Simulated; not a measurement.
# PtSe2: vibrations against volume

Aim: for PtSe2, derive Grüneisen parameters.

The COD entry's cell or inner coordinates are ideal or old and differ from later refinements, so a difference from it is no clean test against experiment.

Computed with an electronic-structure code (DFT LDA, scalar-relativistic, plane waves, PAW, unless a step's input says otherwise).

3 further runs of the same task are left out: 3 set aside as unsound or not needed.

**Experimental background.**

Angle-resolved photoemission on a single crystal, cleaved in situ and held at 20 K, shows a type-II Dirac point on the Γ–A line. It lies 1.48 eV below the Fermi level at kz = 0.37 c*, where c* = 2π/c, and the cone is strongly tilted along the out-of-plane direction [1].

X-ray photoelectron spectroscopy places the main Pt 4f component, assigned to PtSe₂, at about 72.3 eV in films made by selenising platinum layers 0.5 nm [4] and 5 nm [2] thick. Both spectra also contain smaller contributions from oxides and unreacted metal [2, 4]. A film grown by metal-organic chemical vapour deposition gives 73.3 eV, with C 1s as the charge reference [5]. The two positions differ by 1.0 eV, so the absolute binding energy is less certain than either figure suggests.

Raman spectroscopy at room temperature gives the in-plane Eg mode at about 175 cm⁻¹ and the out-of-plane A1g mode at 205 cm⁻¹ in a bulk crystal [1]. Selenised films give about 176 and 210 cm⁻¹, the Eg mode rising slightly as the film becomes thinner [2]. Rounded positions near 200 and 300 cm⁻¹, given for Eg and A1g in bulk and atomically thin samples [3], conflict with these measurements and should not be used for comparison. Anharmonicity and thermal expansion should put the room-temperature frequencies slightly below those of a static harmonic calculation.

A weaker feature near 230 cm⁻¹ in selenised films is attributed to a longitudinal optical mode by analogy with related layered compounds [2]. In the film from 0.5 nm of platinum it resolves into peaks near 230 and 237 cm⁻¹, assigned jointly to the A2u and Eu longitudinal modes [4].

Low-frequency Raman and coherent phonon spectroscopy follow the layer-breathing modes of films grown by molecular beam epitaxy on ZnO(0001). Through a linear chain model, these yield C33 = 31.8 ± 0.95 GPa and, extrapolated to the bulk, a cross-plane longitudinal sound velocity of 1873 ± 42 m/s [6].

Sources

[1] "Experimental evidence of type-II Dirac fermions in PtSe2" (2017, arXiv:1703.04242)
[2] "High-performance hybrid electronic devices from layered PtSe2 films grown at low temperature" (2016, arXiv:1606.08673)
[3] "Atomically thin noble metal dichalcogenide: a broadband mid-infrared semiconductor" (2018, doi:10.1038/s41467-018-03935-0)
[4] "Raman Characterization of Platinum Diselenide Thin Films" (2015, arXiv:1512.09317)
[5] "Metal-Organic Chemical Vapor Deposition of PtSe2" (2023, arXiv:2301.13709)
[6] "Phonon dynamics and thermal conductivity of PtSe2 thin films: Impact of crystallinity and film thickness on heat dissipation" (2021, arXiv:2111.13395)

Compared below:

“Experimental evidence of type-II Dirac fermions in PtSe2”, 2017, arxiv:1703.04242 reports, for a bulk crystal of PtSe2 at 300 K: Raman line 205 cm⁻¹.

The runs below are set against these values where they give the same quantity.

## (1) Starting point

It takes space group P-3m1 (No. 164, trigonal). The conventional cell has a = 3.741 Å, b = 3.741 Å, c = 4.764 Å, α = 90.00°, β = 90.00°, γ = 120.00°. Around Pt (site symmetry -3m) lie 6 Se at 2.50 Å. Se (site symmetry 3m) has 3 Pt at 2.50 Å as nearest neighbours.

As a file:

```
CELL_PARAMETERS angstrom
3.74140 0.00000 0.00000
-1.87070 3.24015 0.00000
0.00000 0.00000 4.76420
ATOMIC_POSITIONS crystal
Pt 0.00000 0.00000 0.00000
Se 0.33333 0.66667 0.26477
Se 0.66667 0.33333 0.73523
```

This cell was relaxed beforehand with the same method: volume 19.25 Å³/atom, gap on the mesh none (metal).

## (2) Phonons at Γ, at rest

Contents of input.yaml:

```yaml
crystal:
  lattice:
    - [3.7414042287, 0.0, 0.0]
    - [-1.8707021144, 3.2401511079, 0.0]
    - [0.0, 0.0, 4.7642008407]
  atoms:
    - { symbol: Pt, position: [0.0, 0.0, 0.0] }
    - { symbol: Se, position: [0.3333333333, 0.6666666667, 0.2647678366] }
    - { symbol: Se, position: [0.6666666667, 0.3333333333, 0.7352321634] }
basis:
  ecutwfc: 420
kpoints:
  mp_grid: { grid: [12, 12, 8] }
hamiltonian:
  xc: lda
scf:
  occupations: { method: fermi_dirac, width: 0.15 }
output:
  eigenvalues: true
phonons:
  method: dfpt
  eigenvectors: true
```

On the command line:

```sh
$ dft run input.yaml --threads 1 --pin off --max-ram 3072MiB --backend cpu --events-out ev --progress --plain --runs-dir out
```

Log (excerpt; [...] marks lines left out):

```text
Warning: RAYON_NUM_THREADS=1 ignored (pool sized by the plan → 1); use --threads N
band count auto-derived: 31 (N_el = 50.0; filled up to band 25; 30 by the electrons, moments and atoms)
[...]
Pseudopotentials: kind: paw
Pseudopotential: Pt, paw, valence charge 18, recommended cutoff 420 eV (normal), Pt.paw
Pseudopotential: Se, paw, valence charge 16, recommended cutoff 420 eV (normal), Se.paw
Functional definition: SPW92
[...]
Crystal: 3 atoms, lattice volume = 57.755 Å³
Basis set: ecut = 420 eV, 1119 PW (Γ), exchange–correlation on 54×54×64 points (8 copies of the dense FFT grid, shifted against one another)
Bands: 31, of which v1, the nominal top of the filled ones, is band 25 counted from 1 (24 counted from 0)
Symmetry: 12 space group operations
k-points: 320 of 1152 (irreducible under 2 space group operations, time reversal used)
[...]
SCF iter   1: F=—  HF=-23012.807089 eV  |F-HF|=—  |Δ(HF+E_count)|=         —  Δρ=4.95e-3  dr2=6.44e-3  ethr=1.77e-3  ⟨swp⟩=5.2  Hψ=37797  notcnv=0
[...]
SCF iter   8: F=-23012.806378 eV  HF=-23012.806378 eV  |F-HF|=7.28e-12  |Δ(HF+E_count)|=  1.02e-10  Δρ=1.33e-7  dr2=7.51e-12  ethr=1.00e-12  ⟨swp⟩=4.0  Hψ=52777  notcnv=0
the search or the solves at the SCF's close seem to have found levels that the self-consistency loop had missed (the run counts 2). By its estimate they hold under 1e-12 electrons; where the run keeps them, the occupations were computed again with them
[...]
SCF converged after 8 iterations
Free energy (F): -23012.806378 eV
[...]
E sigma→0 (E₀):  -23012.776646 eV
Entropy (-TS):   -0.059463 eV (-19.821 meV/atom)
Fermi energy:    13.836548 eV
[...]
--- Band table (eV; the first three rows and the last of 320) ---
[...]
--- Phonons (Γ-DFPT): 4 representative perturbations + reference, on 320 of 1152 k-points (Σ response iterations 12) ---
  k mesh reduced under 2 symmetry operations, with k and −k counted as one. Each operation leaves every solved perturbation unchanged. A smaller set is not used because it would not reduce the number of displacements times k-points to solve
  ASR residual: 4.937e-4 → 0.000e0 eV/Å²; symmetrization residual: 3.804e-6 eV/Å²
  ASR residual per site (eV/Å²): 4.94e-4 9.20e-5 9.20e-5
  Γ frequencies (cm⁻¹): 0.00 0.00 0.00 159.97 159.97 206.03 217.32 217.44 217.44
  non-analytic LO–TO correction: not included (Born effective charges unavailable; polar crystals: no LO–TO splitting at Γ)
```

It took 3 min on 1 thread of AMD EPYC 7R43 (Zen 3), shared host; peak memory 1.8 GiB.

The optical modes at Γ, the three translations left out (i: imaginary):

```tsv
cm⁻¹	THz	modes
160	4.80	2
206	6.18	1
217	6.52	1
217	6.52	2
```

Displacements in the lowest optical mode (160 cm⁻¹), eigenvector over the root of the mass, scaled so that the longest move is 1. It is one member of a degenerate level, so its direction within the level is arbitrary.

```tsv
atom	x	y	z
Pt1	0.00	0.00	0.00
Se2	-0.18	0.98	0.00
Se3	0.18	-0.98	0.00
```

Displacements in the highest mode (217 cm⁻¹), eigenvector over the root of the mass, scaled so that the longest move is 1. It is one member of a degenerate level, so its direction within the level is arbitrary.

```tsv
atom	x	y	z
Pt1	0.00	0.81	0.00
Se2	0.00	-1.00	0.00
Se3	0.00	-1.00	0.00
```

## (3) The cell at 0.98 of its volume

input.yaml, as its differences from that of step 2:

```diff
@@ -2,5 +2,5 @@
   lattice:
-    - [3.7414042287, 0.0, 0.0]
-    - [-1.8707021144, 3.2401511079, 0.0]
-    - [0.0, 0.0, 4.7642008407]
+    - [3.7162933766, 0.0, 0.0]
+    - [-1.8581466883, 3.218404472, 0.0]
+    - [0.0, 0.0, 4.732225375]
   atoms:
@@ -18,5 +18,9 @@
 output:
+  forces: true
+  stress: true
   eigenvalues: true
-phonons:
-  method: dfpt
-  eigenvectors: true
+relax:
+  adjacent_minimum: "off"
+  f_tol: 0.001
+  max_steps: 60
+  cell: { stress_tol: 0.01, fix: [volume] }
```

On the command line:

```sh
$ dft run input.yaml --threads 1 --pin off --max-ram 3072MiB --backend cpu --events-out ev --progress --plain --runs-dir out
```

Log:

```text
Warning: RAYON_NUM_THREADS=1 ignored (pool sized by the plan → 1); use --threads N
Engine: dft, x86_64-unknown-linux-gnu
[... 4 set-up lines as earlier in the session ...]
  exchange = slater_x
  correlation = pw_c
Crystal: 3 atoms, lattice volume = 56.600 Å³
Basis set: ecut = 420 eV, 1107 PW (Γ)
Bands: 30, of which v1, the nominal top of the filled ones, is band 25 counted from 1 (24 counted from 0)
[... 1 set-up line as earlier in the session ...]
Space group: P-3m1 (ITA 164), of the structure as read, at distance tolerance 3.8e-5 Å
k-points: 131 of 1152
Non-local potential: Pt, projectors of the file, l = 0: 3, l = 1: 2, l = 2: 2, l = 3: 1
Non-local potential: Se, projectors of the file, l = 0: 2, l = 1: 2, l = 2: 3, l = 3: 1
PAW form: soft (Blöchl's): semilocal exchange-correlation on the pseudo side does not see the compensation charge
PAW frozen core: Pt, regenerated for the run's functional, and the local potential with it (the file was generated under x = pbe(κ = 0.804, μ = 0.2195149727645171), c = pbe(β = 0.06672455060314922))
PAW frozen core: Se, regenerated for the run's functional, and the local potential with it (the file was generated under x = pbe(κ = 0.804, μ = 0.2195149727645171), c = pbe(β = 0.06672455060314922))
PAW one-centre angular grid: Pt, 590 points (default); XC on 64 Gauss nodes
PAW one-centre angular grid: Se, 590 points (default); XC on 64 Gauss nodes
Initial density: superposition of atomic densities (neutral atoms: chi_scale 0, normalization atom), corrected by the library's trained network
Initial wavefunctions: pseudopotential atomic-orbital guess
Functional: x = slater, c = lda
SCF iter   1: F=—  HF=-23012.796597 eV  |F-HF|=—  |Δ(HF+E_count)|=         —  Δρ=5.01e-3  dr2=6.43e-3  ethr=1.77e-3  ⟨swp⟩=5.1  Hψ=14858  notcnv=0
preconditioner: auto → LDOS  [metal: Δε(μ)=0.063 eV  Ē_g=10.355 eV  σ=0.150 eV  W_gap=0.10  n_scr=22 (ndim 8)  ℏωp=23.2 eV  f_vac=0.018  D(μ)=0.75/eV (n_scr^D=2)  β→1.0]
SCF iter   2: F=—  HF=-23012.796984 eV  |F-HF|=—  |Δ(HF+E_count)|=   3.87e-4  Δρ=1.77e-3  dr2=2.69e-3  ethr=1.29e-5  ⟨swp⟩=2.0  Hψ=7742  notcnv=0
SCF iter   3: F=—  HF=-23012.795936 eV  |F-HF|=—  |Δ(HF+E_count)|=   1.05e-3  Δρ=5.22e-4  dr2=2.73e-4  ethr=5.39e-6  ⟨swp⟩=2.0  Hψ=6701  notcnv=0
SCF iter   4: F=—  HF=-23012.795836 eV  |F-HF|=—  |Δ(HF+E_count)|=   9.95e-5  Δρ=8.68e-5  dr2=2.09e-6  ethr=5.47e-7  ⟨swp⟩=2.1  Hψ=5446  notcnv=0
SCF iter   5: F=—  HF=-23012.795837 eV  |F-HF|=—  |Δ(HF+E_count)|=   5.49e-7  Δρ=2.08e-5  dr2=2.39e-7  ethr=4.18e-9  ⟨swp⟩=2.1  Hψ=7031  notcnv=0
SCF iter   6: F=-23012.795837 eV  HF=-23012.795837 eV  |F-HF|=1.53e-10  |Δ(HF+E_count)|=   8.27e-8  Δρ=3.38e-6  dr2=3.62e-9  ethr=2.00e-10  ⟨swp⟩=5.0  Hψ=17056  notcnv=0
SCF 1 converged in 6 iterations: F = -23012.795837 eV  dr2 = 3.62e-9
relax step   1: F+E_penalty+E_count = -23012.79583660 eV  Δ(F+E_penalty+E_count) = +0.000e0 eV  max|allowed force component| = 2.257e-1 eV/Å  Δτ_max = 0.0000 Å  P = +2.987 GPa  Ω = 56.600 Å³  fix = [volume]  reactions: volume +2.987 GPa  (6 SCF iters, dr2 threshold 1.00e-7 eV, accepted)
Initial density: handed on by an earlier stage of this run
Initial wavefunctions: those handed on with the density
iter 1 solved again at ethr=9.33e-6 eV; its pass at ethr=3.10e-3 eV (dr2=4.67e-3 eV) is discarded
SCF iter   1: F=—  HF=-23012.800309 eV  |F-HF|=—  |Δ(HF+E_count)|=         —  Δρ=2.81e-3  dr2=5.15e-3  ethr=9.33e-6  ⟨swp⟩=2.0  Hψ=18859  notcnv=0
preconditioner: auto → LDOS  [metal: Δε(μ)=0.005 eV  Ē_g=10.263 eV  σ=0.150 eV  W_gap=0.01  n_scr=20 (ndim 8)  ℏωp=23.2 eV  f_vac=0.011  D(μ)=0.79/eV (n_scr^D=2)  β→1.0]
SCF iter   2: F=—  HF=-23012.800005 eV  |F-HF|=—  |Δ(HF+E_count)|=   3.04e-4  Δρ=1.79e-3  dr2=3.66e-3  ethr=9.33e-6  ⟨swp⟩=2.0  Hψ=6422  notcnv=0
SCF iter   3: F=—  HF=-23012.799165 eV  |F-HF|=—  |Δ(HF+E_count)|=   8.40e-4  Δρ=1.74e-4  dr2=2.92e-5  ethr=7.33e-6  ⟨swp⟩=2.0  Hψ=5029  notcnv=0
SCF iter   4: F=—  HF=-23012.799158 eV  |F-HF|=—  |Δ(HF+E_count)|=   7.33e-6  Δρ=5.58e-5  dr2=1.86e-6  ethr=5.85e-8  ⟨swp⟩=2.0  Hψ=6790  notcnv=0
SCF iter   5: F=-23012.799158 eV  HF=-23012.799158 eV  |F-HF|=4.72e-8  |Δ(HF+E_count)|=   3.47e-7  Δρ=1.35e-5  dr2=8.72e-8  ethr=6.00e-10  ⟨swp⟩=5.4  Hψ=17566  notcnv=0
SCF 2 converged in 5 iterations: F = -23012.799158 eV  dr2 = 8.72e-8
relax step   2: F+E_penalty+E_count = -23012.79915756 eV  Δ(F+E_penalty+E_count) = -3.321e-3 eV  max|allowed force component| = 1.667e-1 eV/Å  Δτ_max = 0.0309 Å  P = +0.700 GPa  Ω = 56.600 Å³  fix = [volume]  reactions: volume +0.700 GPa  (5 SCF iters, dr2 threshold 3.00e-7 eV, accepted)
iter 1 solved again at ethr=1.67e-6 eV; its pass at ethr=3.10e-3 eV (dr2=8.36e-4 eV) is discarded
SCF iter   1: F=—  HF=-23012.801527 eV  |F-HF|=—  |Δ(HF+E_count)|=         —  Δρ=1.12e-3  dr2=8.49e-4  ethr=1.67e-6  ⟨swp⟩=2.0  Hψ=15425  notcnv=0
preconditioner: auto → LDOS  [metal: Δε(μ)=0.045 eV  Ē_g=10.292 eV  σ=0.150 eV  W_gap=0.07  n_scr=20 (ndim 8)  ℏωp=23.2 eV  f_vac=0.011  D(μ)=0.76/eV (n_scr^D=2)  β→1.0]
SCF iter   2: F=—  HF=-23012.801525 eV  |F-HF|=—  |Δ(HF+E_count)|=   1.90e-6  Δρ=7.86e-4  dr2=7.71e-4  ethr=1.67e-6  ⟨swp⟩=2.0  Hψ=6262  notcnv=0
SCF iter   3: F=—  HF=-23012.801337 eV  |F-HF|=—  |Δ(HF+E_count)|=   1.88e-4  Δρ=7.05e-5  dr2=3.63e-6  ethr=1.54e-6  ⟨swp⟩=2.0  Hψ=5080  notcnv=0
SCF iter   4: F=—  HF=-23012.801334 eV  |F-HF|=—  |Δ(HF+E_count)|=   2.95e-6  Δρ=2.35e-5  dr2=3.37e-7  ethr=6.00e-10  ⟨swp⟩=7.0  Hψ=19361  notcnv=0
SCF iter   5: F=-23012.801334 eV  HF=-23012.801334 eV  |F-HF|=3.33e-9  |Δ(HF+E_count)|=   8.47e-8  Δρ=4.62e-6  dr2=8.48e-9  ethr=6.00e-10  ⟨swp⟩=4.7  Hψ=15991  notcnv=0
SCF 3 converged in 5 iterations: F = -23012.801334 eV  dr2 = 8.48e-9
relax step   3: F+E_penalty+E_count = -23012.80133366 eV  Δ(F+E_penalty+E_count) = -2.176e-3 eV  max|allowed force component| = 1.878e-3 eV/Å  Δτ_max = 0.0130 Å  P = +1.436 GPa  Ω = 56.600 Å³  energy of the carried Pulay correction = +4.924e-18 eV  fix = [volume]  reactions: volume +1.436 GPa  (5 SCF iters, dr2 threshold 3.00e-7 eV, accepted)
iter 1 solved again at ethr=7.94e-10 eV; its pass at ethr=3.10e-3 eV (dr2=3.97e-7 eV) is discarded
SCF iter   1: F=—  HF=-23012.801335 eV  |F-HF|=—  |Δ(HF+E_count)|=         —  Δρ=2.71e-5  dr2=2.83e-7  ethr=7.94e-10  ⟨swp⟩=3.0  Hψ=18811  notcnv=0
preconditioner: auto → LDOS  [metal: Δε(μ)=0.035 eV  Ē_g=10.294 eV  σ=0.150 eV  W_gap=0.06  n_scr=20 (ndim 8)  ℏωp=23.2 eV  f_vac=0.011  D(μ)=0.76/eV (n_scr^D=2)  β→1.0]
SCF iter   2: F=—  HF=-23012.801335 eV  |F-HF|=—  |Δ(HF+E_count)|=   3.15e-8  Δρ=1.01e-5  dr2=8.46e-8  ethr=5.66e-10  ⟨swp⟩=2.9  Hψ=7754  notcnv=0
SCF iter   3: F=—  HF=-23012.801335 eV  |F-HF|=—  |Δ(HF+E_count)|=   2.16e-8  Δρ=2.03e-6  dr2=2.80e-9  ethr=1.69e-10  ⟨swp⟩=2.9  Hψ=6895  notcnv=0
SCF iter   4: F=-23012.801335 eV  HF=-23012.801335 eV  |F-HF|=2.55e-11  |Δ(HF+E_count)|=  6.80e-10  Δρ=3.40e-7  dr2=4.15e-11  ethr=2.09e-12  ⟨swp⟩=4.0  Hψ=14250  notcnv=0
SCF 4 converged in 4 iterations: F = -23012.801335 eV  dr2 = 4.15e-11
relax step   4: F+E_penalty+E_count = -23012.80133537 eV  Δ(F+E_penalty+E_count) = -1.712e-6 eV  max|allowed force component| = 7.506e-7 eV/Å  Δτ_max = 0.0002 Å  P = +1.456 GPa  Ω = 56.600 Å³  energy of the carried Pulay correction = +4.924e-18 eV  fix = [volume]  reactions: volume +1.456 GPa  (4 SCF iters, dr2 threshold 1.04e-9 eV, accepted)
Initial wavefunctions: pseudopotential atomic-orbital guess (no wavefunctions were taken with the density)
iter 1 solved again at ethr=8.96e-8 eV; its pass at ethr=3.10e-3 eV (dr2=4.48e-5 eV) is discarded
SCF iter   1: F=—  HF=-23012.801314 eV  |F-HF|=—  |Δ(HF+E_count)|=         —  Δρ=2.91e-4  dr2=9.98e-7  ethr=8.96e-8  ⟨swp⟩=3.0  Hψ=24480  notcnv=0
SCF iter   2: F=—  HF=-23012.801341 eV  |F-HF|=—  |Δ(HF+E_count)|=   2.71e-5  Δρ=1.87e-6  dr2=7.17e-10  ethr=2.00e-9  ⟨swp⟩=1.2  Hψ=4002  notcnv=0
SCF iter   3: F=—  HF=-23012.801341 eV  |F-HF|=—  |Δ(HF+E_count)|=   1.11e-9  Δρ=7.05e-7  dr2=1.67e-10  ethr=1.00e-12  ⟨swp⟩=7.8  Hψ=23353  notcnv=0
SCF iter   4: F=—  HF=-23012.801341 eV  |F-HF|=—  |Δ(HF+E_count)|=  6.91e-11  Δρ=1.75e-7  dr2=7.39e-12  ethr=1.00e-12  ⟨swp⟩=1.4  Hψ=4424  notcnv=0
SCF iter   5: F=-23012.801341 eV  HF=-23012.801341 eV  |F-HF|=3.64e-12  |Δ(HF+E_count)|=  3.64e-12  Δρ=2.64e-8  dr2=1.35e-13  ethr=1.00e-12  ⟨swp⟩=5.0  Hψ=15614  notcnv=0
SCF 5 converged in 5 iterations: F = -23012.801341 eV  dr2 = 1.35e-13
relax step   5: F+E_penalty+E_count = -23012.80134081 eV  Δ(F+E_penalty+E_count) = -5.434e-6 eV  max|allowed force component| = 8.423e-6 eV/Å  Δτ_max = 0.0000 Å  P = +1.456 GPa  Ω = 56.600 Å³  fix = [volume]  reactions: volume +1.456 GPa  stress off target by 5.00e-4 GPa on what of the cell is left free  SCF on the basis re-selected at this cell (its energy is not comparable with the rows above)  (5 SCF iters)
basis re-selected at this cell: Δ(F+E_penalty+E_count) = -5.434e-6 eV, ΔP = -0.001 GPa vs the last step (what re-selecting the basis moved, of the pressure what is left beyond the Pulay correction that the steps carried, after the strain that the cell walked since its last selection, with what the two solves' SCF thresholds leave and, on support functions, any second-order correction that the steps lacked; it is no measure of the basis error at this ecutwfc). This SCF's stress stands 5.00e-4 GPa from its target on what of the cell is left free (relax.cell.stress_tol is 1.00e-2 GPa) and its largest allowed force component is 8.42e-6 eV/Å (relax.f_tol is 1.00e-3 eV/Å): within both
SCF converged after 5 iterations
Free energy (F): -23012.801341 eV
Harris-Foulkes:  -23012.801341 eV  (|F-HF|=3.64e-12)
Internal energy: -23012.742373 eV  (E = F + TS)
E sigma→0 (E₀):  -23012.771857 eV
Entropy (-TS):   -0.058968 eV (-19.656 meV/atom)
Fermi energy:    14.243680 eV
--- Per-component energies (eV) ---
  E_band       = -913.540205
  E_kinetic    = 878.838889
  E_local      = -6301.275113  (includes V_loc(G=0)·N_el)
  E_nonlocal   = -969.249857
  E_hartree    = 2925.958348
  E_xc         = -469.312595
  E_vxc        = -502.004677  (∫ρ·V_xc dr)
  E_paw        = -12833.518724  (= ΣΔE_a)
  E_vpaw       = 128.234892  (= ΣTr[D̂ρ^β])
  E_aug_tail   = -0.001036  (compensation charges beyond the density's cutoff)
  E_ewald      = -6249.080879
  E_core_change = 4.898594  (= ΣΔE_core)
  E_smearing   = -0.058968  (= −TS)
  E_closure    = 0.000000  (closes the sum)
  Σ components = -23012.801341   (vs F -23012.801341, Δ=0.00e0)
--- Forces (eV/Å), atoms counted from 1 ---
  atom   1  Pt     0.00000000     0.00000000     0.00000000
  atom   2  Se    -0.00000000    -0.00000000    -0.00000842
  atom   3  Se    -0.00000000     0.00000000     0.00000842
  max |Σ_I F_I| component: 3.47e-18 eV/Å
--- Stress (GPa, compression-positive) ---
        1.455437      -0.000000      -0.000000
       -0.000000       1.455437      -0.000000
       -0.000000      -0.000000       1.456187
  P = ⅓ Tr σ = 1.4557 GPa (14.557 kbar)
--- Band table (eV; the first three rows and the last of 131) ---
  k-point 0: bands = ["-85.2344", "-39.3959", "-39.3959", "-39.2965", "-34.4585", "-34.4585", "-34.4541", "-34.4541", "-34.4504", "-34.4504", "-34.4447", "-34.4442", "-34.4442", "-34.4434", "-1.7945", "1.6742", "6.8491", "7.7792", "7.7792", "10.3673", "10.3673", "11.7886", "13.2676", "13.2676", "15.2134", "15.3254", "15.3254", "17.3844", "18.5357", "21.5407"]
  k-point 1: bands = ["-85.2344", "-39.3959", "-39.3959", "-39.2965", "-34.4583", "-34.4583", "-34.4543", "-34.4543", "-34.4502", "-34.4502", "-34.4448", "-34.4445", "-34.4445", "-34.4433", "-1.7102", "1.4389", "7.1458", "7.7963", "7.7963", "10.3548", "10.3548", "11.7778", "13.1132", "13.1132", "14.7156", "15.5502", "15.5502", "17.5640", "19.0212", "21.4872"]
  k-point 2: bands = ["-85.2344", "-39.3959", "-39.3959", "-39.2966", "-34.4576", "-34.4576", "-34.4547", "-34.4547", "-34.4496", "-34.4496", "-34.4454", "-34.4454", "-34.4449", "-34.4432", "-1.4617", "0.8762", "7.8383", "7.8383", "7.8786", "10.3276", "10.3276", "11.7222", "12.8044", "12.8044", "13.7354", "16.0565", "16.0565", "18.1088", "19.9265", "21.3000"]
  k-point 130: bands = ["-85.2342", "-39.4029", "-39.4029", "-39.2960", "-34.4559", "-34.4559", "-34.4558", "-34.4553", "-34.4492", "-34.4483", "-34.4483", "-34.4474", "-34.4431", "-34.4431", "0.4812", "0.4812", "7.5180", "7.5180", "8.1427", "9.5430", "9.8873", "9.8873", "10.7503", "11.7453", "11.7453", "16.8688", "16.8688", "21.1354", "21.7869", "22.0939"]
--- Relaxed structure (4 steps of the walk, 4 accepted, 1 SCFs on fresh bases) ---
  F+E_penalty+E_count = -23012.80134081 eV   max|allowed force component| = 8.423e-6 eV/Å   (the final SCF, on the basis selected at the relaxed cell)
  cell:  # Å, volume = 56.5999 Å³
    - [3.7325994122164112, 2.2369676911652186e-33, 1.5534497855314013e-33]
    - [-1.8662997061082056, 3.2325259131302757, -5.203186310967973e-19]
    - [1.9781200645317117e-33, -7.650576708314504e-19, 4.690969788622243]
  atoms:
    - { symbol: Pt, position: [-1.3846840126286016e-34, -5.649066004831453e-37, -3.81850710313892e-21] }
    - { symbol: Se, position: [0.33333333333333326, 0.6666666666666665, 0.26852310240632626] }
    - { symbol: Se, position: [0.6666666666666667, 0.33333333333333326, 0.7314768975936735] }
```

It took 35 s on 1 thread of AMD EPYC 7R43 (Zen 3), shared host; peak memory 0.52 GiB.

The steps of the relaxation:

```
step  energy from step 1 (eV/cell)  largest force component (eV/Å)  pressure (GPa)  volume (Å³)
   1                        0.0000                          0.2257            2.99        56.60
   2                       -0.0033                          0.1667            0.70        56.60
   3                       -0.0055                          0.0019            1.44        56.60
   4                       -0.0055                          0.0000            1.46        56.60
   5                       -0.0055                          0.0000            1.46        56.60
```

Step 1 is the start. Step 5 repeats the geometry before it on a plane-wave basis chosen anew for that cell, so its energy need not be comparable with the rows above.

|  | before | after | change |
| --- | --- | --- | --- |
| a (Å) | 3.716 | 3.733 | +0.4 % |
| b (Å) | 3.716 | 3.733 | +0.4 % |
| c (Å) | 4.732 | 4.691 | -0.9 % |
| volume (Å³/atom) | 18.87 | 18.87 | 0.0 % |
| shortest distance (Å) | 2.485 | 2.496 | +0.5 % |
| space group (0.01 Å) | P-3m1 | P-3m1 | same |

The run keeps the 12 symmetry operations of the start, so it could not have lowered the symmetry.

[end of part 1 of 2]
